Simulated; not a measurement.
# InPt under changes of volume

One of the cells (18.774 Å³/atom); the others are scaled copies at fixed shape and fractional positions:

```
Pt In
1.0
     1.58244    0.91362    4.32863
    -1.58244    0.91362    4.32863
     0.00000   -1.82725    4.32863
Pt In
1 1
Direct
  0.00000 0.00000 0.00000
  0.50000 0.50000 0.50000
```

The cell comes from a database or a generator and needn't be the stable form of this composition.

- Program: an electronic-structure code
- Functional: PBEsol
- Potentials or basis: built-in PAW
- Cutoff: 420 eV (not typed: the program's choice for these potentials)
- k mesh: 10 × 10 × 10
- Occupations: fermi-dirac, width 0.05 eV
- Spin: no spin polarisation

```tsv
volume (Å³/atom)	energy over the lowest point (meV/atom)	pressure (GPa)
17.648	0.32	1.9
18.023	0.00	-1.4
18.399	6.89	-4.3
18.774	20.06	-6.8
19.150	?	?
19.525	62.14	-10.9
19.901	89.71	-12.5
```

What does the run at 19.150 Å³/atom give?

Energy over the lowest point 38.72 meV/atom; pressure -9.0 GPa.

Worked out: A Birch-Murnaghan fit of order 3 (a polynomial in V^(-2/3)) to the other rows has its minimum at 17.85 Å³/atom with B0 = V·E''(V) = 156 GPa and B' = 5.5 at fixed shape and positions, which overstates the stiffness. It gives 38.75 meV/atom at 19.150 Å³/atom, against the run's 38.72, and -dE/dV = -9.0 GPa, against -9.0.

Energies are extrapolated to zero smearing.

Caveats: the PAW data sets come from PBE, with cores solved anew for the run's functional, which leaves a small shift of forces and pressure.

Time and hardware: 7 timed runs behind this (PBEsol single point; inputs of 2 atoms) took 2.8 to 4 s of wall time each (median 3 s), on one thread of Intel Xeon at 2.3 GHz. Launch command: `dft run input.yaml --threads 1 --pin off --max-ram 3584MiB --backend cpu --events-out ev --progress --plain --runs-dir out`. The hosts were shared, and the program was a development build.
